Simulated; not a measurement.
# Tb4S: a trial structure relaxed

Aim: relax a trial structure of Tb4S and see where it ends.

Computed with an electronic-structure code (DFT PBE, scalar-relativistic, plane waves, PAW; 4f electrons in the core of a trivalent norm-conserving potential, unless a step's input says otherwise).

## 1. The structure to begin with

The structure is cubic, space group I-43m (No. 217). Conventional cell: a = 6.990 Å, b = 6.990 Å, c = 6.990 Å, α = 90.00°, β = 90.00°, γ = 90.00°. Around Tb (site symmetry 3m) lie 1 S at 1.54 Å. Around S (site symmetry -43m) lie 4 Tb at 1.54 Å.

Structure file:

```xyz
5
Lattice="-3.4950 3.4950 3.4950 3.4950 -3.4950 3.4950 3.4950 3.4950 -3.4950" Properties=species:S:1:pos:R:3 pbc="T T T"
Tb    2.6083    2.6083   -2.6083
Tb   -2.6083    2.6083    2.6083
Tb    2.6083   -2.6083    2.6083
Tb    0.8866    0.8866    0.8866
S     0.0000    0.0000    0.0000
```

A structure generator made this guess: species swapped into a database cell of H4C (I-43m, No. 217), with Tb on the H sites and S on the C sites. Lengths come from tabulated atomic sizes and are only a guess.

## 2. Probe: one point on a coarse mesh

The input, input.yaml:

```yaml
crystal:
  lattice:
    - [-3.49496909, 3.49496909, 3.49496909]
    - [3.49496909, -3.49496909, 3.49496909]
    - [3.49496909, 3.49496909, -3.49496909]
  atoms:
    - { symbol: Tb, position: [0.0, 0.0, 0.74631286] }
    - { symbol: Tb, position: [0.74631286, 0.0, 0.0] }
    - { symbol: Tb, position: [0.0, 0.74631286, 0.0] }
    - { symbol: Tb, position: [0.25368714, 0.25368714, 0.25368714] }
    - { symbol: S, position: [0.0, 0.0, 0.0] }
basis:
  ecutwfc: 690
kpoints:
  mp_grid: { grid: [4, 4, 4] }
hamiltonian:
  xc: pbe
  pseudopotentials:
    kind: paw
    paw: { Tb: "pseudopotentials/pbe/nc/lanthanide_3plus/Tb.nc.paw" }
scf:
  occupations: { method: gaussian, width: 0.1 }
  lower_state_search: "off"
output:
  forces: true
  stress: true
  eigenvalues: true
```

Launch:

```bash
$ dft run input.yaml --threads 1 --pin off --max-ram 2560MiB --backend cpu --events-out ev --progress --plain --runs-dir out
```

Output (excerpt; [...] marks lines left out):

```text
[...]
SCF converged after 9 iterations
Free energy (F): -5467.706299 eV
[...]
E sigma→0 (E₀):  -5467.701271 eV
Entropy (-TS):   -0.010056 eV (-2.011 meV/atom)
Fermi energy:    7.358287 eV
[...]
--- Forces (eV/Å), atoms counted from 1 ---
  atom   1  Tb   -38.62712897   -38.62712897    38.62712897
  atom   2  Tb    38.62712897   -38.62712897   -38.62712897
  atom   3  Tb   -38.62712897    38.62712897   -38.62712897
  atom   4  Tb    38.62712897    38.62712897    38.62712897
  atom   5  S     -0.00000000     0.00000000     0.00000000
[...]
--- Stress (GPa, compression-positive) ---
      123.653452      -0.000000       0.000000
       -0.000000     123.653452       0.000000
        0.000000      -0.000000     123.653452
  P = ⅓ Tr σ = 123.6535 GPa (1236.535 kbar)
--- Band table (eV; the first three rows and the last of 8) ---
[...]
```

It took 7.4 s on 1 thread of Arm Neoverse V2, shared host; peak memory 0.41 GiB.

The probe gives pressure 123.7 GPa, largest force 66.90 eV/Å, gap on this mesh none (metal). A cheap, loose relaxation comes first.

## 3. Rough relaxation on the coarse mesh

input.yaml: that of step 2 with these lines changed.

```diff
@@ -27 +27,6 @@
   eigenvalues: true
+relax:
+  adjacent_minimum: "off"
+  f_tol: 0.04
+  max_steps: 70
+  cell: { stress_tol: 0.4 }
```

Launch:

```bash
$ dft run input.yaml --threads 1 --pin off --max-ram 2560MiB --backend cpu --events-out ev --progress --plain --runs-dir out
```

Output:

```text
Warning: RAYON_NUM_THREADS=1 ignored (pool sized by the plan → 1); use --threads N
Tb: read from a norm-conserving record beside PAW files; such a site has no one-centre terms, and under a hybrid no exact exchange with its core (scaled_semilocal), whatever hamiltonian.pseudopotentials.frozen_core_exchange says
Engine: dft, aarch64-unknown-linux-gnu
Pseudopotentials: kind: paw
Pseudopotential: Tb, nc, valence charge 11, recommended cutoff 680.284656 eV (normal), <dir>
Pseudopotential: S, paw, valence charge 6, recommended cutoff 420 eV (normal), S.paw
Functional definition: PBE
  parameter kappa = 0.804
  parameter beta = 0.06672455060314922
  exchange = pbe_x(kappa = kappa, mu = beta*pi^2/3)
  correlation = pbe_c(beta = beta)
Crystal: 5 atoms, lattice volume = 170.762 Å³
Basis set: ecut = 690 eV, 7011 PW (Γ), exchange–correlation on 108×108×108 points (8 copies of the dense FFT grid, shifted against one another)
Bands: 30, of which v1, the nominal top of the filled ones, is band 25 counted from 1 (24 counted from 0)
Symmetry: 24 space group operations
Space group: I-43m (ITA 217), of the structure as read, at distance tolerance 5.5e-5 Å
k-points: 8 of 64 (time reversal used)
Non-local potential: Tb, projectors of the file, l = 0: 2, l = 1: 2, l = 2: 2, l = 3: 1
Non-local potential: S, projectors of the file, l = 0: 2, l = 1: 2, l = 2: 2
PAW form: soft (Blöchl's): semilocal exchange-correlation on the pseudo side does not see the compensation charge
PAW one-centre angular grid: S, 110 points (default); XC on 64 Gauss nodes
Initial density: superposition of atomic densities (chi_scale 0.1, normalization cell)
Initial wavefunctions: pseudopotential atomic-orbital guess
Functional: x = pbe(κ = 0.804, μ = 0.2195149727645171), c = pbe(β = 0.06672455060314922)
SCF iter   1: F=—  HF=-5500.851315 eV  |F-HF|=—  |Δ(HF+E_count)|=         —  Δρ=1.83e-1  dr2=1.36e2  ethr=3.10e-3  ⟨swp⟩=10.2  Hψ=1591  notcnv=0
preconditioner: auto → Resta (q_TF=auto, 2.223 Å⁻¹)  ε∞=4.7  [insulator: Δε(μ)=0.146 eV  Ē_g=6.257 eV  σ=0.100 eV  W_gap=0.68  n_scr=42 (ndim 8)  ℏωp=12.1 eV  f_vac=0.000  D(μ)=0.92/eV (n_scr^D=0)  ε∞_Penn≈4.7]
SCF iter   2: F=—  HF=-5468.783114 eV  |F-HF|=—  |Δ(HF+E_count)|=    3.21e1  Δρ=4.21e-2  dr2=3.55e0  ethr=3.10e-3  ⟨swp⟩=5.2  Hψ=922  notcnv=0
preconditioner: auto → Kerker (q_TF=auto, 2.223 Å⁻¹)  [metal: Δε(μ)=0.024 eV  Ē_g=4.066 eV  σ=0.100 eV  W_gap=0.14  n_scr=42 (ndim 8)  ℏωp=12.1 eV  f_vac=0.000  D(μ)=3.94/eV (n_scr^D=18)]
SCF iter   3: F=—  HF=-5468.017246 eV  |F-HF|=—  |Δ(HF+E_count)|=   7.66e-1  Δρ=2.26e-2  dr2=1.18e0  ethr=3.10e-3  ⟨swp⟩=2.9  Hψ=368  notcnv=0
SCF iter   4: F=—  HF=-5467.700916 eV  |F-HF|=—  |Δ(HF+E_count)|=   3.16e-1  Δρ=3.82e-3  dr2=4.07e-2  ethr=2.36e-3  ⟨swp⟩=3.2  Hψ=444  notcnv=0
SCF iter   5: F=—  HF=-5467.706570 eV  |F-HF|=—  |Δ(HF+E_count)|=   5.65e-3  Δρ=1.36e-3  dr2=1.08e-2  ethr=8.14e-5  ⟨swp⟩=2.2  Hψ=347  notcnv=0
SCF iter   6: F=—  HF=-5467.705977 eV  |F-HF|=—  |Δ(HF+E_count)|=   5.93e-4  Δρ=4.77e-4  dr2=7.45e-4  ethr=2.17e-5  ⟨swp⟩=2.0  Hψ=305  notcnv=0
SCF iter   7: F=—  HF=-5467.706354 eV  |F-HF|=—  |Δ(HF+E_count)|=   3.77e-4  Δρ=1.07e-4  dr2=2.11e-5  ethr=1.49e-6  ⟨swp⟩=2.2  Hψ=323  notcnv=0
SCF iter   8: F=—  HF=-5467.706298 eV  |F-HF|=—  |Δ(HF+E_count)|=   5.59e-5  Δρ=2.46e-5  dr2=1.83e-6  ethr=4.23e-8  ⟨swp⟩=3.2  Hψ=438  notcnv=0
SCF iter   9: F=-5467.706299 eV  HF=-5467.706299 eV  |F-HF|=3.98e-8  |Δ(HF+E_count)|=   7.02e-7  Δρ=4.33e-6  dr2=3.04e-8  ethr=2.00e-10  ⟨swp⟩=8.6  Hψ=1613  notcnv=0
SCF 1 converged in 9 iterations: F = -5467.706299 eV  dr2 = 3.04e-8
relax step   1: F+E_penalty+E_count = -5467.70629872 eV  Δ(F+E_penalty+E_count) = +0.000e0 eV  max|allowed force component| = 3.863e1 eV/Å  Δτ_max = 0.0000 Å  P = +123.653 GPa  Ω = 170.762 Å³  (9 SCF iters, dr2 threshold 1.00e-7 eV, accepted)
Crystal: 5 atoms, lattice volume = 177.028 Å³
Basis set: ecut = 690 eV, 7155 PW (Γ), exchange–correlation on 108×108×108 points (8 copies of the dense FFT grid, shifted against one another)
Initial density: handed on by an earlier stage of this run
Initial wavefunctions: those handed on with the density
SCF iter   1: F=—  HF=-5512.157836 eV  |F-HF|=—  |Δ(HF+E_count)|=         —  Δρ=6.01e-2  dr2=1.39e1  ethr=3.10e-3  ⟨swp⟩=9.5  Hψ=1313  notcnv=0
preconditioner: auto → Kerker (q_TF=auto, 2.210 Å⁻¹)  [metal: Δε(μ)=0.080 eV  Ē_g=3.249 eV  σ=0.100 eV  W_gap=0.43  n_scr=42 (ndim 8)  ℏωp=11.8 eV  f_vac=0.000  D(μ)=7.95/eV (n_scr^D=78)]
SCF iter   2: F=—  HF=-5509.393636 eV  |F-HF|=—  |Δ(HF+E_count)|=    2.76e0  Δρ=2.16e-2  dr2=1.60e0  ethr=3.10e-3  ⟨swp⟩=3.5  Hψ=627  notcnv=0
SCF iter   3: F=—  HF=-5509.033161 eV  |F-HF|=—  |Δ(HF+E_count)|=   3.60e-1  Δρ=4.68e-3  dr2=6.15e-2  ethr=3.10e-3  ⟨swp⟩=3.1  Hψ=522  notcnv=0
SCF iter   4: F=—  HF=-5509.024374 eV  |F-HF|=—  |Δ(HF+E_count)|=   8.79e-3  Δρ=1.29e-3  dr2=4.92e-3  ethr=1.23e-4  ⟨swp⟩=3.1  Hψ=440  notcnv=0
SCF iter   5: F=—  HF=-5509.024705 eV  |F-HF|=—  |Δ(HF+E_count)|=   3.31e-4  Δρ=4.28e-4  dr2=7.86e-4  ethr=9.85e-6  ⟨swp⟩=2.9  Hψ=303  notcnv=0
SCF iter   6: F=—  HF=-5509.024838 eV  |F-HF|=—  |Δ(HF+E_count)|=   1.34e-4  Δρ=1.33e-4  dr2=3.81e-5  ethr=1.57e-6  ⟨swp⟩=2.1  Hψ=302  notcnv=0
SCF iter   7: F=—  HF=-5509.024777 eV  |F-HF|=—  |Δ(HF+E_count)|=   6.13e-5  Δρ=2.57e-5  dr2=1.20e-6  ethr=7.61e-8  ⟨swp⟩=2.9  Hψ=372  notcnv=0
SCF iter   8: F=-5509.024778 eV  HF=-5509.024778 eV  |F-HF|=5.13e-8  |Δ(HF+E_count)|=   1.14e-6  Δρ=5.03e-6  dr2=4.02e-8  ethr=1.00e-9  ⟨swp⟩=11.5  Hψ=1388  notcnv=0
SCF 2 converged in 8 iterations: F = -5509.024778 eV  dr2 = 4.02e-8
relax step   2: F+E_penalty+E_count = -5509.02477827 eV  Δ(F+E_penalty+E_count) = -4.132e1 eV  max|allowed force component| = 1.905e1 eV/Å  Δτ_max = 0.1950 Å  P = +65.671 GPa  Ω = 177.028 Å³  energy of the carried Pulay correction = -4.581e-4 eV  (8 SCF iters, dr2 threshold 5.00e-7 eV, accepted)
Crystal: 5 atoms, lattice volume = 203.775 Å³
Basis set: ecut = 690 eV, 8391 PW (Γ), exchange–correlation on 108×108×108 points (8 copies of the dense FFT grid, shifted against one another)
SCF iter   1: F=—  HF=-5533.139719 eV  |F-HF|=—  |Δ(HF+E_count)|=         —  Δρ=5.04e-2  dr2=1.76e1  ethr=3.10e-3  ⟨swp⟩=9.8  Hψ=1347  notcnv=0
preconditioner: auto → Kerker (q_TF=auto, 2.159 Å⁻¹)  [metal: Δε(μ)=0.045 eV  Ē_g=3.457 eV  σ=0.100 eV  W_gap=0.25  n_scr=42 (ndim 8)  ℏωp=11.0 eV  f_vac=0.000  D(μ)=12.17/eV (n_scr^D=134)]
SCF iter   2: F=—  HF=-5529.983878 eV  |F-HF|=—  |Δ(HF+E_count)|=    3.16e0  Δρ=1.99e-2  dr2=3.05e0  ethr=3.10e-3  ⟨swp⟩=4.0  Hψ=602  notcnv=0
SCF iter   3: F=—  HF=-5529.459864 eV  |F-HF|=—  |Δ(HF+E_count)|=   5.24e-1  Δρ=5.84e-3  dr2=7.86e-2  ethr=3.10e-3  ⟨swp⟩=3.1  Hψ=484  notcnv=0
SCF iter   4: F=—  HF=-5529.452555 eV  |F-HF|=—  |Δ(HF+E_count)|=   7.31e-3  Δρ=1.77e-3  dr2=2.29e-2  ethr=1.57e-4  ⟨swp⟩=3.0  Hψ=343  notcnv=0
SCF iter   5: F=—  HF=-5529.449822 eV  |F-HF|=—  |Δ(HF+E_count)|=   2.73e-3  Δρ=5.42e-4  dr2=1.14e-3  ethr=4.57e-5  ⟨swp⟩=2.2  Hψ=314  notcnv=0
SCF iter   6: F=—  HF=-5529.449914 eV  |F-HF|=—  |Δ(HF+E_count)|=   9.20e-5  Δρ=2.74e-4  dr2=4.44e-4  ethr=2.28e-6  ⟨swp⟩=3.5  Hψ=427  notcnv=0
SCF iter   7: F=—  HF=-5529.449788 eV  |F-HF|=—  |Δ(HF+E_count)|=   1.26e-4  Δρ=6.32e-5  dr2=1.84e-5  ethr=8.88e-7  ⟨swp⟩=2.8  Hψ=333  notcnv=0
SCF iter   8: F=—  HF=-5529.449790 eV  |F-HF|=—  |Δ(HF+E_count)|=   2.08e-6  Δρ=1.93e-5  dr2=1.78e-6  ethr=3.68e-8  ⟨swp⟩=2.9  Hψ=347  notcnv=0
SCF iter   9: F=-5529.449790 eV  HF=-5529.449790 eV  |F-HF|=2.41e-8  |Δ(HF+E_count)|=   1.47e-7  Δρ=3.01e-6  dr2=4.16e-8  ethr=1.00e-9  ⟨swp⟩=11.0  Hψ=1405  notcnv=0
SCF 3 converged in 9 iterations: F = -5529.449790 eV  dr2 = 4.16e-8
relax step   3: F+E_penalty+E_count = -5529.44978963 eV  Δ(F+E_penalty+E_count) = -2.043e1 eV  max|allowed force component| = 8.539e0 eV/Å  Δτ_max = 0.1390 Å  P = +26.369 GPa  Ω = 203.775 Å³  energy of the carried Pulay correction = -2.242e-3 eV  (9 SCF iters, dr2 threshold 5.00e-7 eV, accepted)
[... from here on, the SCF cycles and remarks between the steps are left out ...]
relax step   4: F+E_penalty+E_count = -5538.55751139 eV  Δ(F+E_penalty+E_count) = -9.108e0 eV  max|allowed force component| = 3.758e0 eV/Å  Δτ_max = 0.2000 Å  P = +9.647 GPa  Ω = 207.542 Å³  energy of the carried Pulay correction = -2.473e-3 eV  (8 SCF iters, dr2 threshold 5.00e-7 eV, accepted)
relax step   5: F+E_penalty+E_count = -5541.82682208 eV  Δ(F+E_penalty+E_count) = -3.269e0 eV  max|allowed force component| = 1.708e0 eV/Å  Δτ_max = 0.1944 Å  P = +3.582 GPa  Ω = 194.742 Å³  energy of the carried Pulay correction = -1.669e-3 eV  (7 SCF iters, dr2 threshold 5.00e-7 eV, accepted)
relax step   6: F+E_penalty+E_count = -5543.25401357 eV  Δ(F+E_penalty+E_count) = -1.427e0 eV  max|allowed force component| = 5.830e-1 eV/Å  Δτ_max = 0.2000 Å  P = -0.694 GPa  Ω = 185.113 Å³  energy of the carried Pulay correction = -1.025e-3 eV  (7 SCF iters, dr2 threshold 5.00e-7 eV, accepted)
relax step   7: F+E_penalty+E_count = -5544.12188551 eV  Δ(F+E_penalty+E_count) = -8.679e-1 eV  max|allowed force component| = 7.222e-1 eV/Å  Δτ_max = 0.1807 Å  P = +0.248 GPa  Ω = 159.920 Å³  energy of the carried Pulay correction = +8.336e-4 eV  (6 SCF iters, dr2 threshold 5.00e-7 eV, accepted)
relax step   8: F+E_penalty+E_count = -5544.86647670 eV  Δ(F+E_penalty+E_count) = -7.446e-1 eV  max|allowed force component| = 4.189e-1 eV/Å  Δτ_max = 0.1943 Å  P = +0.329 GPa  Ω = 146.829 Å³  energy of the carried Pulay correction = +1.916e-3 eV  (6 SCF iters, dr2 threshold 5.00e-7 eV, accepted)
relax step   9: F+E_penalty+E_count = -5545.08129146 eV  Δ(F+E_penalty+E_count) = -2.148e-1 eV  max|allowed force component| = 7.606e-3 eV/Å  Δτ_max = 0.1906 Å  P = +2.186 GPa  Ω = 137.833 Å³  energy of the carried Pulay correction = +2.714e-3 eV  (6 SCF iters, dr2 threshold 5.00e-7 eV, accepted)
relax step  10: F+E_penalty+E_count = -5545.12070525 eV  Δ(F+E_penalty+E_count) = -3.941e-2 eV  max|allowed force component| = 1.340e-3 eV/Å  Δτ_max = 0.0022 Å  P = +0.150 GPa  Ω = 143.480 Å³  energy of the carried Pulay correction = +2.208e-3 eV  (5 SCF iters, dr2 threshold 5.00e-7 eV, accepted)
Basis set: ecut = 690 eV, 5895 PW (Γ), exchange–correlation on 100×100×100 points (8 copies of the dense FFT grid, shifted against one another)
Initial wavefunctions: pseudopotential atomic-orbital guess (no wavefunctions were taken with the density)
iter 1 solved again at ethr=9.84e-8 eV; its pass at ethr=3.10e-3 eV (dr2=4.92e-5 eV) is discarded
SCF iter   1: F=—  HF=-5545.120440 eV  |F-HF|=—  |Δ(HF+E_count)|=         —  Δρ=1.80e-5  dr2=7.94e-8  ethr=9.84e-8  ⟨swp⟩=5.8  Hψ=2084  notcnv=0
preconditioner: auto → Kerker (q_TF=auto, 2.289 Å⁻¹)  [metal: Δε(μ)=0.067 eV  Ē_g=3.455 eV  σ=0.100 eV  W_gap=0.36  n_scr=18 (ndim 8)  ℏωp=12.4 eV  f_vac=0.000  D(μ)=8.53/eV (n_scr^D=78)]
SCF iter   2: F=—  HF=-5545.120314 eV  |F-HF|=—  |Δ(HF+E_count)|=   1.26e-4  Δρ=9.81e-6  dr2=3.45e-8  ethr=1.59e-10  ⟨swp⟩=3.6  Hψ=483  notcnv=0
SCF iter   3: F=-5545.120314 eV  HF=-5545.120314 eV  |F-HF|=3.83e-9  |Δ(HF+E_count)|=   1.68e-7  Δρ=1.56e-6  dr2=1.27e-9  ethr=6.40e-12  ⟨swp⟩=8.1  Hψ=1348  notcnv=0
SCF 11 converged in 3 iterations: F = -5545.120314 eV  dr2 = 1.27e-9
relax step  11: F+E_penalty+E_count = -5545.12031389 eV  Δ(F+E_penalty+E_count) = +3.914e-4 eV  max|allowed force component| = 1.341e-3 eV/Å  Δτ_max = 0.0000 Å  P = +0.140 GPa  Ω = 143.480 Å³  stress off target by 1.40e-1 GPa  SCF on the basis re-selected at this cell (its energy is not comparable with the rows above)  (3 SCF iters)
basis re-selected at this cell: Δ(F+E_penalty+E_count) = +3.914e-4 eV, ΔP = -0.010 GPa vs the last step (what re-selecting the basis moved, of the pressure what is left beyond the Pulay correction that the steps carried, after the strain that the cell walked since its last selection, with what the two solves' SCF thresholds leave and, on support functions, any second-order correction that the steps lacked; it is no measure of the basis error at this ecutwfc). The dense FFT grid was sized anew with the basis: this SCF ran on 50×50×50 points, the steps before it on 54×54×54, so part of this shift can come from that change (see relax.cell in the input reference). This SCF's stress stands 1.40e-1 GPa from its target on what of the cell is left free (relax.cell.stress_tol is 4.00e-1 GPa) and its largest allowed force component is 1.34e-3 eV/Å (relax.f_tol is 4.00e-2 eV/Å): within both
SCF converged after 3 iterations
Free energy (F): -5545.120314 eV
Harris-Foulkes:  -5545.120314 eV  (|F-HF|=3.83e-9)
Internal energy: -5545.077644 eV  (E = F + TS)
E sigma→0 (E₀):  -5545.098979 eV
Entropy (-TS):   -0.042670 eV (-8.534 meV/atom)
Fermi energy:    10.367359 eV
--- Per-component energies (eV) ---
  E_band       = -465.405357
  E_kinetic    = 1237.029213
  E_local      = -2411.229401  (includes V_loc(G=0)·N_el)
  E_nonlocal   = 154.294370
  E_hartree    = 719.434700
  E_xc         = -1272.118253
  E_vxc        = -879.304300  (∫ρ·V_xc dr)
  E_paw        = -600.405400  (= ΣΔE_a)
  E_vpaw       = -5.065009  (= ΣTr[D̂ρ^β])
  E_aug_tail   = 0.000000  (compensation charges beyond the density's cutoff)
  E_ewald      = -3372.082875
  E_smearing   = -0.042670  (= −TS)
  E_closure    = -0.000000  (closes the sum)
  Σ components = -5545.120314   (vs F -5545.120314, Δ=0.00e0)
--- Forces (eV/Å), atoms counted from 1 ---
  atom   1  Tb     0.00134084     0.00134084    -0.00134084
  atom   2  Tb    -0.00134084     0.00134084     0.00134084
  atom   3  Tb     0.00134084    -0.00134084     0.00134084
  atom   4  Tb    -0.00134084    -0.00134084    -0.00134084
  atom   5  S      0.00000000     0.00000000    -0.00000000
  max |Σ_I F_I| component: 2.34e-19 eV/Å
--- Stress (GPa, compression-positive) ---
        0.139508      -0.000000      -0.000000
        0.000000       0.139508       0.000000
       -0.000000       0.000000       0.139508
  P = ⅓ Tr σ = 0.1395 GPa (1.395 kbar)
--- Band table (eV; the first three rows and the last of 8) ---
  k-point 0: bands = ["-35.7329", "-35.6216", "-35.6216", "-35.6216", "-12.8705", "-12.8705", "-12.8705", "-12.7485", "-12.7485", "-12.7485", "-12.1131", "-12.1131", "-12.1131", "-12.0292", "-11.9417", "-11.9417", "-4.0888", "6.3195", "6.3195", "6.3195", "6.5909", "8.2810", "8.2810", "9.5001", "9.5001", "9.9605", "9.9605", "9.9605", "12.9703", "12.9703"]
  k-point 1: bands = ["-35.7165", "-35.6378", "-35.6219", "-35.6218", "-12.8610", "-12.8411", "-12.7446", "-12.6982", "-12.6865", "-12.6328", "-12.2389", "-12.2180", "-12.1397", "-12.0907", "-12.0622", "-11.9787", "-3.8623", "5.2755", "5.7538", "6.1291", "7.3137", "8.7908", "8.9466", "9.7275", "10.0313", "10.1651", "10.4099", "10.9211", "12.2251", "12.4253"]
  k-point 2: bands = ["-35.6771", "-35.6769", "-35.6222", "-35.6221", "-12.8598", "-12.8282", "-12.5523", "-12.5043", "-12.4567", "-12.4505", "-12.4267", "-12.4228", "-12.3596", "-12.3402", "-12.0373", "-12.0362", "-3.6200", "4.5354", "5.3302", "5.9893", "8.6744", "8.7084", "9.7227", "10.0898", "10.5376", "10.6741", "10.9405", "11.4606", "12.1138", "12.2422"]
  k-point 7: bands = ["-35.6763", "-35.6763", "-35.6763", "-35.5683", "-13.1459", "-12.8580", "-12.8580", "-12.6977", "-12.6977", "-12.6977", "-12.0701", "-12.0701", "-12.0701", "-12.0085", "-12.0085", "-12.0085", "-3.1895", "4.3553", "4.3553", "4.3553", "9.1821", "9.1821", "9.1821", "10.3425", "10.3425", "10.3425", "10.5926", "10.5926", "11.7943", "11.7943"]
--- Relaxed structure (10 steps of the walk, 10 accepted, 1 SCFs on fresh bases) ---
  F+E_penalty+E_count = -5545.12031389 eV   max|allowed force component| = 1.341e-3 eV/Å   (the final SCF, on the basis selected at the relaxed cell)
  cell:  # Å, volume = 143.4797 Å³
    - [-3.2979452861075953, 3.2979452861075953, 3.2979452861075953]
    - [3.2979452861075953, -3.2979452861075953, 3.2979452861075953]
    - [3.2979452861075953, 3.2979452861075953, -3.2979452861075953]
  atoms:
    - { symbol: Tb, position: [0.0, 0.0, 0.4999010159145219] }
    - { symbol: Tb, position: [0.49990101591452196, 2.7755575615628914e-17, 2.7755575615628914e-17] }
    - { symbol: Tb, position: [0.0, 0.4999010159145219, 0.0] }
    - { symbol: Tb, position: [0.5000989840854784, 0.5000989840854784, 0.5000989840854784] }
    - { symbol: S, position: [7.879536119483064e-19, -1.1974413157954632e-18, 3.9707898554874676e-19] }
```

Wall time 77 s (1 thread of Arm Neoverse V2, shared host); peak memory 0.44 GiB.

The steps of the relaxation:

```
step  energy from step 1 (eV/cell)  largest force component (eV/Å)  pressure (GPa)  volume (Å³)
   1                        0.0000                         38.6271          123.65       170.76
   2                      -41.3185                         19.0495           65.67       177.03
   3                      -61.7435                          8.5388           26.37       203.77
   4                      -70.8512                          3.7585            9.65       207.54
   5                      -74.1205                          1.7083            3.58       194.74
   6                      -75.5477                          0.5830           -0.69       185.11
   7                      -76.4156                          0.7222            0.25       159.92
   8                      -77.1602                          0.4189            0.33       146.83
   9                      -77.3750                          0.0076            2.19       137.83
  10                      -77.4144                          0.0013            0.15       143.48
  11                      -77.4140                          0.0013            0.14       143.48
```

Step 1 is the start. Step 11 repeats the geometry before it on a plane-wave basis chosen anew for that cell, so its energy need not be comparable with the rows above.

Lengths and angles in the start's conventional setting:

|  | before | after | change |
| --- | --- | --- | --- |
| a (Å) | 6.990 | 6.596 | -5.6 % |
| b (Å) | 6.990 | 6.596 | -5.6 % |
| c (Å) | 6.990 | 6.596 | -5.6 % |
| volume (Å³/atom) | 34.15 | 28.70 | -16.0 % |
| shortest distance (Å) | 1.536 | 2.856 | +85.9 % |
| space group (0.01 Å) | I-43m | Im-3m | changed |

The run keeps the 24 symmetry operations of the start, so it could not have lowered the symmetry.

(Continued in part 2 of 2.)
